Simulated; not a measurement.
# InH₃ (triplet): PBE, revPBE, r2SCAN, PBE0 over a scan of the scale of all distances, def2-SVP, part 2 of 3

The steps go on from the part before.

### Step 18. r2SCAN, 0.883

The input, in.yaml:

```yaml
crystal:
  periodic: [false, false, false]
  atoms:
    - {symbol: In, position_ang: [0.000000, 0.015041, -0.033958]}
    - {symbol: H, position_ang: [0.000000, -1.524337, -0.244266]}
    - {symbol: H, position_ang: [0.339553, -0.094516, 2.056283]}
    - {symbol: H, position_ang: [-0.339553, -0.094516, 2.056283]}
basis:
  gaussian: {orbitals: def2-SVP}
magnetization: {spin_polarized: true, initial_magnetization: 2}
hamiltonian: {xc: {name: r2SCAN}}
```

Run with:

```bash
$ dft run in.yaml --threads 1 --pin off --events-out ev --progress --plain --max-ram 2393MiB
```

What it wrote, shortened:

```text
Functional definition: r2SCAN
  name "r2SCAN"
  cite "Furness, Kaplan, Ning, Perdew & Sun, J. Phys. Chem. Lett. 11, 8208 (2020) doi:10.1021/acs.jpclett.0c02405"
  cite "Furness, Kaplan, Ning, Perdew & Sun, J. Phys. Chem. Lett. 11, 9248 (2020) doi:10.1021/acs.jpclett.0c03077"
  parent r2scan
[...]
490 factors; their error is unknown
[...]
mean field -5220.65781090 eV, -191.8556358616 hartree, gradient 6.0e-5 eV, S^2 2.004608; 0 other end points of the search recorded, 0 dependent functions left out
reference -5220.65782724 eV, -191.8556364620 hartree; 13, 11 occupied and 28, 30 virtual orbitals, 490 factors
Total energy: -5220.65782724 eV, -191.8556364620 hartree
```

Wall time 2 s (1 thread of Arm Neoverse V2, shared host).

From the report: ⟨S²⟩ of the determinant 2.005 (pure triplet: 2.00).

### Step 19. r2SCAN, 1.000

The input, in.yaml:

```yaml
crystal:
  periodic: [false, false, false]
  atoms:
    - {symbol: In, position_ang: [0.000000, 0.017034, -0.038458]}
    - {symbol: H, position_ang: [0.000000, -1.726316, -0.276632]}
    - {symbol: H, position_ang: [0.384545, -0.107040, 2.328746]}
    - {symbol: H, position_ang: [-0.384545, -0.107040, 2.328746]}
basis:
  gaussian: {orbitals: def2-SVP}
magnetization: {spin_polarized: true, initial_magnetization: 2}
hamiltonian: {xc: {name: r2SCAN}}
output: {forces: true}
```

Same command.

What it wrote:

```text
Functional definition: r2SCAN
  name "r2SCAN"
  cite "Furness, Kaplan, Ning, Perdew & Sun, J. Phys. Chem. Lett. 11, 8208 (2020) doi:10.1021/acs.jpclett.0c02405"
  cite "Furness, Kaplan, Ning, Perdew & Sun, J. Phys. Chem. Lett. 11, 9248 (2020) doi:10.1021/acs.jpclett.0c03077"
  parent r2scan
  parameter k0 = 0.174
  parameter k1 = 0.065
  parameter a1 = 4.9479
  exchange = r2scan_x(k0 = k0, k1 = k1, a1 = a1)
  correlation = r2scan_c
490 factors; their error is unknown
mean field evaluation 1: about -5220.5382 eV, gradient 8.2e0 eV
mean field evaluation 2: about -5220.5872 eV, gradient 8.0e0 eV
mean field evaluation 4: about -5221.2090 eV, gradient 3.5e-1 eV
mean field evaluation 8: about -5221.2067 eV, gradient 5.4e-2 eV
mean field evaluation 16: about -5219.9202 eV, gradient 2.4e0 eV
mean field -5221.20677082 eV, -191.8758097667 hartree, gradient 5.4e-5 eV, S^2 2.008812; 1 other end points of the search recorded, 0 dependent functions left out
the calculation of the forces begins
reference -5221.20678695 eV, -191.8758103594 hartree; 13, 11 occupied and 28, 30 virtual orbitals, 490 factors
Total energy: -5221.20678695 eV, -191.8758103594 hartree
Atom 0 at     0.000000     0.017034    -0.038458 Å, force     0.000000     0.066162     0.030635 eV/Å
Atom 1 at     0.000000    -1.726316    -0.276632 Å, force     0.000000    -0.068412    -0.011004 eV/Å
Atom 2 at     0.384545    -0.107040     2.328746 Å, force     0.385716     0.001125    -0.009815 eV/Å
Atom 3 at    -0.384545    -0.107040     2.328746 Å, force    -0.385716     0.001125    -0.009815 eV/Å
Dipole moment:    -0.000000     0.066669     0.126320 e Å
```

It took 2.3 s on 1 thread of Arm Neoverse V2, shared host.

From the report: ⟨S²⟩ of the determinant 2.009 (pure triplet: 2.00).

### Step 20. r2SCAN, 1.119

The input, in.yaml:

```yaml
crystal:
  periodic: [false, false, false]
  atoms:
    - {symbol: In, position_ang: [0.000000, 0.019061, -0.043034]}
    - {symbol: H, position_ang: [0.000000, -1.931748, -0.309551]}
    - {symbol: H, position_ang: [0.430306, -0.119778, 2.605867]}
    - {symbol: H, position_ang: [-0.430306, -0.119778, 2.605867]}
basis:
  gaussian: {orbitals: def2-SVP}
magnetization: {spin_polarized: true, initial_magnetization: 2}
hamiltonian: {xc: {name: r2SCAN}}
output: {forces: true}
```

The command is unchanged.

What it wrote:

```text
Functional definition: r2SCAN
  name "r2SCAN"
  cite "Furness, Kaplan, Ning, Perdew & Sun, J. Phys. Chem. Lett. 11, 8208 (2020) doi:10.1021/acs.jpclett.0c02405"
  cite "Furness, Kaplan, Ning, Perdew & Sun, J. Phys. Chem. Lett. 11, 9248 (2020) doi:10.1021/acs.jpclett.0c03077"
  parent r2scan
  parameter k0 = 0.174
  parameter k1 = 0.065
  parameter a1 = 4.9479
  exchange = r2scan_x(k0 = k0, k1 = k1, a1 = a1)
  correlation = r2scan_c
490 factors; their error is unknown
mean field evaluation 1: about -5220.3371 eV, gradient 7.3e0 eV
mean field evaluation 2: about -5220.3119 eV, gradient 7.9e0 eV
mean field evaluation 4: about -5220.9719 eV, gradient 4.7e-1 eV
mean field evaluation 8: about -5220.9710 eV, gradient 7.9e-2 eV
mean field evaluation 16: about -5220.9711 eV, gradient 1.3e-5 eV
mean field evaluation 32: about -5220.8897 eV, gradient 9.3e-1 eV
mean field -5220.97112813 eV, -191.8671500575 hartree, gradient 1.3e-5 eV, S^2 2.017192; 5 other end points of the search recorded, 0 dependent functions left out
the calculation of the forces begins
reference -5220.97114425 eV, -191.8671506499 hartree; 13, 11 occupied and 28, 30 virtual orbitals, 490 factors
Total energy: -5220.97114425 eV, -191.8671506499 hartree
Atom 0 at     0.000000     0.019061    -0.043034 Å, force    -0.000000    -0.860829     0.078737 eV/Å
Atom 1 at     0.000000    -1.931748    -0.309551 Å, force     0.000000     0.850700     0.116352 eV/Å
Atom 2 at     0.430306    -0.119778     2.605867 Å, force    -2.151739     0.005065    -0.097545 eV/Å
Atom 3 at    -0.430306    -0.119778     2.605867 Å, force     2.151739     0.005065    -0.097545 eV/Å
Dipole moment:     0.000000     0.077497     0.071630 e Å
```

Wall time 3.9 s (1 thread of Arm Neoverse V2, shared host).

From the report: ⟨S²⟩ of the determinant 2.017 (pure triplet: 2.00).

From 1.000: +5.4 kcal/mol.

### Step 21. r2SCAN, 1.296

The input, in.yaml:

```yaml
crystal:
  periodic: [false, false, false]
  atoms:
    - {symbol: In, position_ang: [0.000000, 0.022076, -0.049841]}
    - {symbol: H, position_ang: [0.000000, -2.237306, -0.358515]}
    - {symbol: H, position_ang: [0.498370, -0.138724, 3.018055]}
    - {symbol: H, position_ang: [-0.498370, -0.138724, 3.018055]}
basis:
  gaussian: {orbitals: def2-SVP}
magnetization: {spin_polarized: true, initial_magnetization: 2}
hamiltonian: {xc: {name: r2SCAN}}
```

Same command.

What it wrote, shortened:

```text
Functional definition: r2SCAN
  name "r2SCAN"
  cite "Furness, Kaplan, Ning, Perdew & Sun, J. Phys. Chem. Lett. 11, 8208 (2020) doi:10.1021/acs.jpclett.0c02405"
  cite "Furness, Kaplan, Ning, Perdew & Sun, J. Phys. Chem. Lett. 11, 9248 (2020) doi:10.1021/acs.jpclett.0c03077"
  parent r2scan
[...]
490 factors; their error is unknown
[...]
mean field -5220.17341155 eV, -191.8378345139 hartree, gradient 4.2e-6 eV, S^2 2.022138; 4 other end points of the search recorded, 0 dependent functions left out
reference -5220.17342786 eV, -191.8378351132 hartree; 13, 11 occupied and 28, 30 virtual orbitals, 490 factors
Total energy: -5220.17342786 eV, -191.8378351132 hartree
```

It took 3.9 s on 1 thread of Arm Neoverse V2, shared host.

From the report: ⟨S²⟩ of the determinant 2.022 (pure triplet: 2.00).

From 1.000: +23.8 kcal/mol.

### Step 22. r2SCAN, 1.507

The input, in.yaml:

```yaml
crystal:
  periodic: [false, false, false]
  atoms:
    - {symbol: In, position_ang: [0.000000, 0.025670, -0.057956]}
    - {symbol: H, position_ang: [0.000000, -2.601558, -0.416884]}
    - {symbol: H, position_ang: [0.579509, -0.161309, 3.509421]}
    - {symbol: H, position_ang: [-0.579509, -0.161309, 3.509421]}
basis:
  gaussian: {orbitals: def2-SVP}
magnetization: {spin_polarized: true, initial_magnetization: 2}
hamiltonian: {xc: {name: r2SCAN}}
```

Same command.

What it wrote, shortened:

```text
Functional definition: r2SCAN
  name "r2SCAN"
  cite "Furness, Kaplan, Ning, Perdew & Sun, J. Phys. Chem. Lett. 11, 8208 (2020) doi:10.1021/acs.jpclett.0c02405"
  cite "Furness, Kaplan, Ning, Perdew & Sun, J. Phys. Chem. Lett. 11, 9248 (2020) doi:10.1021/acs.jpclett.0c03077"
  parent r2scan
[...]
490 factors; their error is unknown
[...]
mean field -5219.15240297 eV, -191.8003131407 hartree, gradient 8.4e-6 eV, S^2 2.013031; 7 other end points of the search recorded, 0 dependent functions left out
reference -5219.15241959 eV, -191.8003137514 hartree; 13, 11 occupied and 28, 30 virtual orbitals, 490 factors
Total energy: -5219.15241959 eV, -191.8003137514 hartree
```

Wall time 5.5 s (1 thread of Arm Neoverse V2, shared host).

From the report: ⟨S²⟩ of the determinant 2.013 (pure triplet: 2.00).

From 1.000: +47.4 kcal/mol.

### Step 23. r2SCAN, 1.720

The input, in.yaml:

```yaml
crystal:
  periodic: [false, false, false]
  atoms:
    - {symbol: In, position_ang: [0.000000, 0.029298, -0.066147]}
    - {symbol: H, position_ang: [0.000000, -2.969264, -0.475807]}
    - {symbol: H, position_ang: [0.661417, -0.184109, 4.005444]}
    - {symbol: H, position_ang: [-0.661417, -0.184109, 4.005444]}
basis:
  gaussian: {orbitals: def2-SVP}
magnetization: {spin_polarized: true, initial_magnetization: 2}
hamiltonian: {xc: {name: r2SCAN}}
```

Launched as before.

What it wrote, shortened:

```text
Functional definition: r2SCAN
  name "r2SCAN"
  cite "Furness, Kaplan, Ning, Perdew & Sun, J. Phys. Chem. Lett. 11, 8208 (2020) doi:10.1021/acs.jpclett.0c02405"
  cite "Furness, Kaplan, Ning, Perdew & Sun, J. Phys. Chem. Lett. 11, 9248 (2020) doi:10.1021/acs.jpclett.0c03077"
  parent r2scan
[...]
490 factors; their error is unknown
[...]
mean field -5218.22705925 eV, -191.7663073860 hartree, gradient 3.5e-6 eV, S^2 2.006612; 7 other end points of the search recorded, 0 dependent functions left out
reference -5218.22707602 eV, -191.7663080023 hartree; 13, 11 occupied and 28, 30 virtual orbitals, 490 factors
Total energy: -5218.22707602 eV, -191.7663080023 hartree
```

Wall time 6.5 s (1 thread of Arm Neoverse V2, shared host).

From the report: ⟨S²⟩ of the determinant 2.007 (pure triplet: 2.00).

From 1.000: +68.7 kcal/mol.

### Step 24. r2SCAN, 1.970

The input, in.yaml:

```yaml
crystal:
  periodic: [false, false, false]
  atoms:
    - {symbol: In, position_ang: [0.000000, 0.033557, -0.075762]}
    - {symbol: H, position_ang: [0.000000, -3.400843, -0.544965]}
    - {symbol: H, position_ang: [0.757554, -0.210869, 4.587630]}
    - {symbol: H, position_ang: [-0.757554, -0.210869, 4.587630]}
basis:
  gaussian: {orbitals: def2-SVP}
magnetization: {spin_polarized: true, initial_magnetization: 2}
hamiltonian: {xc: {name: r2SCAN}}
```

Launched as before.

What it wrote, shortened:

```text
Functional definition: r2SCAN
  name "r2SCAN"
  cite "Furness, Kaplan, Ning, Perdew & Sun, J. Phys. Chem. Lett. 11, 8208 (2020) doi:10.1021/acs.jpclett.0c02405"
  cite "Furness, Kaplan, Ning, Perdew & Sun, J. Phys. Chem. Lett. 11, 9248 (2020) doi:10.1021/acs.jpclett.0c03077"
  parent r2scan
[...]
490 factors; their error is unknown
[...]
mean field -5217.31212224 eV, -191.7326840710 hartree, gradient 5.0e-6 eV, S^2 2.089668; 13 other end points of the search recorded, 0 dependent functions left out
reference -5217.31214072 eV, -191.7326847503 hartree; 13, 11 occupied and 28, 30 virtual orbitals, 490 factors
Total energy: -5217.31214072 eV, -191.7326847503 hartree
```

Run time: 15 s. Hardware: 1 thread of Arm Neoverse V2, shared host.

From the report: ⟨S²⟩ of the determinant 2.090 (pure triplet: 2.00).

From 1.000: +89.8 kcal/mol.

### Step 25. r2SCAN, 2.364

The input, in.yaml:

```yaml
crystal:
  periodic: [false, false, false]
  atoms:
    - {symbol: In, position_ang: [0.000000, 0.040268, -0.090914]}
    - {symbol: H, position_ang: [0.000000, -4.081011, -0.653958]}
    - {symbol: H, position_ang: [0.909064, -0.253043, 5.505156]}
    - {symbol: H, position_ang: [-0.909064, -0.253043, 5.505156]}
basis:
  gaussian: {orbitals: def2-SVP}
magnetization: {spin_polarized: true, initial_magnetization: 2}
hamiltonian: {xc: {name: r2SCAN}}
```

Launched as before.

What it wrote, shortened:

```text
Functional definition: r2SCAN
  name "r2SCAN"
  cite "Furness, Kaplan, Ning, Perdew & Sun, J. Phys. Chem. Lett. 11, 8208 (2020) doi:10.1021/acs.jpclett.0c02405"
  cite "Furness, Kaplan, Ning, Perdew & Sun, J. Phys. Chem. Lett. 11, 9248 (2020) doi:10.1021/acs.jpclett.0c03077"
  parent r2scan
[...]
490 factors; their error is unknown
[...]
mean field -5216.50971821 eV, -191.7031962668 hartree, gradient 1.8e-6 eV, S^2 2.592486; 17 other end points of the search recorded, 0 dependent functions left out
reference -5216.50973913 eV, -191.7031970357 hartree; 13, 11 occupied and 28, 30 virtual orbitals, 490 factors
Total energy: -5216.50973913 eV, -191.7031970357 hartree
```

Wall time 25 s (1 thread of Arm Neoverse V2, shared host).

From the report: ⟨S²⟩ of the determinant 2.592 (pure triplet: 2.00). The determinant is far from a pure spin state, so its energy mixes those of several spin states (harmless only where they are near-degenerate, as at dissociation).

From 1.000: +108.3 kcal/mol.

### Step 26. PBE0, 0.883

The input, in.yaml:

```yaml
crystal:
  periodic: [false, false, false]
  atoms:
    - {symbol: In, position_ang: [0.000000, 0.015041, -0.033958]}
    - {symbol: H, position_ang: [0.000000, -1.524337, -0.244266]}
    - {symbol: H, position_ang: [0.339553, -0.094516, 2.056283]}
    - {symbol: H, position_ang: [-0.339553, -0.094516, 2.056283]}
basis:
  gaussian: {orbitals: def2-SVP}
magnetization: {spin_polarized: true, initial_magnetization: 2}
hamiltonian: {xc: {name: PBE0}}
output: {orbitals: {seedname: orbitals}}
```

Launched as before.

What it wrote, shortened:

```text
Functional definition: PBE0
  name "PBE0"
  cite "Adamo & Barone, J. Chem. Phys. 110, 6158 (1999) doi:10.1063/1.478522"
  cite "Perdew, Burke & Ernzerhof, Phys. Rev. Lett. 77, 3865 (1996) doi:10.1103/PhysRevLett.77.3865"
  parent pbe
[...]
492 factors; integrals over basis functions are off by at most 1.1e-3 eV
[...]
mean field -5218.58909758 eV, -191.7796120493 hartree, gradient 5.1e-6 eV, S^2 2.003071; 0 other end points of the search recorded, 0 dependent functions left out
reference -5218.58912913 eV, -191.7796132086 hartree; 13, 11 occupied and 28, 30 virtual orbitals, 492 factors
Total energy: -5218.58912913 eV, -191.7796132086 hartree
```

Run time: 1.2 s. Hardware: 1 thread of Arm Neoverse V2, shared host.

From the report: ⟨S²⟩ of the determinant 2.003 (pure triplet: 2.00).

### Step 27. PBE0, 1.000

The input, in.yaml:

```yaml
crystal:
  periodic: [false, false, false]
  atoms:
    - {symbol: In, position_ang: [0.000000, 0.017034, -0.038458]}
    - {symbol: H, position_ang: [0.000000, -1.726316, -0.276632]}
    - {symbol: H, position_ang: [0.384545, -0.107040, 2.328746]}
    - {symbol: H, position_ang: [-0.384545, -0.107040, 2.328746]}
basis:
  gaussian: {orbitals: def2-SVP}
magnetization: {spin_polarized: true, initial_magnetization: 2}
hamiltonian: {xc: {name: PBE0}}
output: {forces: true, orbitals: {seedname: orbitals}}
```

Launched as before.

What it wrote:

```text
Functional definition: PBE0
  name "PBE0"
  cite "Adamo & Barone, J. Chem. Phys. 110, 6158 (1999) doi:10.1063/1.478522"
  cite "Perdew, Burke & Ernzerhof, Phys. Rev. Lett. 77, 3865 (1996) doi:10.1103/PhysRevLett.77.3865"
  parent pbe
  parameter a = 0.25
  parameter kappa = 0.804
  parameter beta = 0.06672455060314922
  exchange = (1 - a)*pbe_x(kappa = kappa, mu = beta*pi^2/3) + a*exact_x
  correlation = pbe_c(beta = beta)
494 factors; integrals over basis functions are off by at most 5.5e-4 eV
mean field evaluation 1: about -5218.6512 eV, gradient 6.5e0 eV
mean field evaluation 2: about -5218.9350 eV, gradient 4.6e0 eV
mean field evaluation 4: about -5219.1246 eV, gradient 6.7e-1 eV
mean field evaluation 8: about -5219.1646 eV, gradient 4.7e-2 eV
mean field evaluation 16: about -5219.1646 eV, gradient 6.4e-5 eV
mean field -5219.16463332 eV, -191.8007625976 hartree, gradient 6.4e-5 eV, S^2 2.006404; 1 other end points of the search recorded, 0 dependent functions left out
the calculation of the forces begins
reference -5219.16466397 eV, -191.8007637239 hartree; 13, 11 occupied and 28, 30 virtual orbitals, 494 factors
Total energy: -5219.16466397 eV, -191.8007637239 hartree
Atom 0 at     0.000000     0.017034    -0.038458 Å, force    -0.000000     0.092210    -0.016328 eV/Å
Atom 1 at     0.000000    -1.726316    -0.276632 Å, force    -0.000000    -0.089123    -0.009850 eV/Å
Atom 2 at     0.384545    -0.107040     2.328746 Å, force     0.417611    -0.001544     0.013089 eV/Å
Atom 3 at    -0.384545    -0.107040     2.328746 Å, force    -0.417611    -0.001544     0.013089 eV/Å
Dipole moment:    -0.000000     0.070710     0.119573 e Å
```

Wall time 1.5 s (1 thread of Arm Neoverse V2, shared host).

From the report: ⟨S²⟩ of the determinant 2.006 (pure triplet: 2.00).

### Step 28. PBE0, 1.119

The input, in.yaml:

```yaml
crystal:
  periodic: [false, false, false]
  atoms:
    - {symbol: In, position_ang: [0.000000, 0.019061, -0.043034]}
    - {symbol: H, position_ang: [0.000000, -1.931748, -0.309551]}
    - {symbol: H, position_ang: [0.430306, -0.119778, 2.605867]}
    - {symbol: H, position_ang: [-0.430306, -0.119778, 2.605867]}
basis:
  gaussian: {orbitals: def2-SVP}
magnetization: {spin_polarized: true, initial_magnetization: 2}
hamiltonian: {xc: {name: PBE0}}
output: {forces: true, orbitals: {seedname: orbitals}}
```

The command is unchanged.

What it wrote:

```text
Functional definition: PBE0
  name "PBE0"
  cite "Adamo & Barone, J. Chem. Phys. 110, 6158 (1999) doi:10.1063/1.478522"
  cite "Perdew, Burke & Ernzerhof, Phys. Rev. Lett. 77, 3865 (1996) doi:10.1103/PhysRevLett.77.3865"
  parent pbe
  parameter a = 0.25
  parameter kappa = 0.804
  parameter beta = 0.06672455060314922
  exchange = (1 - a)*pbe_x(kappa = kappa, mu = beta*pi^2/3) + a*exact_x
  correlation = pbe_c(beta = beta)
494 factors; integrals over basis functions are off by at most 6.0e-4 eV
mean field evaluation 1: about -5218.4348 eV, gradient 5.9e0 eV
mean field evaluation 2: about -5218.7024 eV, gradient 4.7e0 eV
mean field evaluation 4: about -5218.9048 eV, gradient 7.0e-1 eV
mean field evaluation 8: about -5218.9429 eV, gradient 6.4e-2 eV
mean field evaluation 16: about -5218.9430 eV, gradient 8.3e-5 eV
mean field -5218.94303351 eV, -191.7926189550 hartree, gradient 3.8e-5 eV, S^2 2.012763; 1 other end points of the search recorded, 0 dependent functions left out
the calculation of the forces begins
reference -5218.94306433 eV, -191.7926200873 hartree; 13, 11 occupied and 28, 30 virtual orbitals, 494 factors
Total energy: -5218.94306433 eV, -191.7926200873 hartree
Atom 0 at     0.000000     0.019061    -0.043034 Å, force     0.000000    -0.871114     0.028252 eV/Å
Atom 1 at     0.000000    -1.931748    -0.309551 Å, force    -0.000000     0.866380     0.122678 eV/Å
Atom 2 at     0.430306    -0.119778     2.605867 Å, force    -2.156107     0.002367    -0.075465 eV/Å
Atom 3 at    -0.430306    -0.119778     2.605867 Å, force     2.156107     0.002367    -0.075465 eV/Å
Dipole moment:     0.000000     0.083664     0.068386 e Å
```

It took 1.6 s on 1 thread of Arm Neoverse V2, shared host.

From the report: ⟨S²⟩ of the determinant 2.013 (pure triplet: 2.00).

From 1.000: +5.1 kcal/mol.

[end of part 2 of 3]
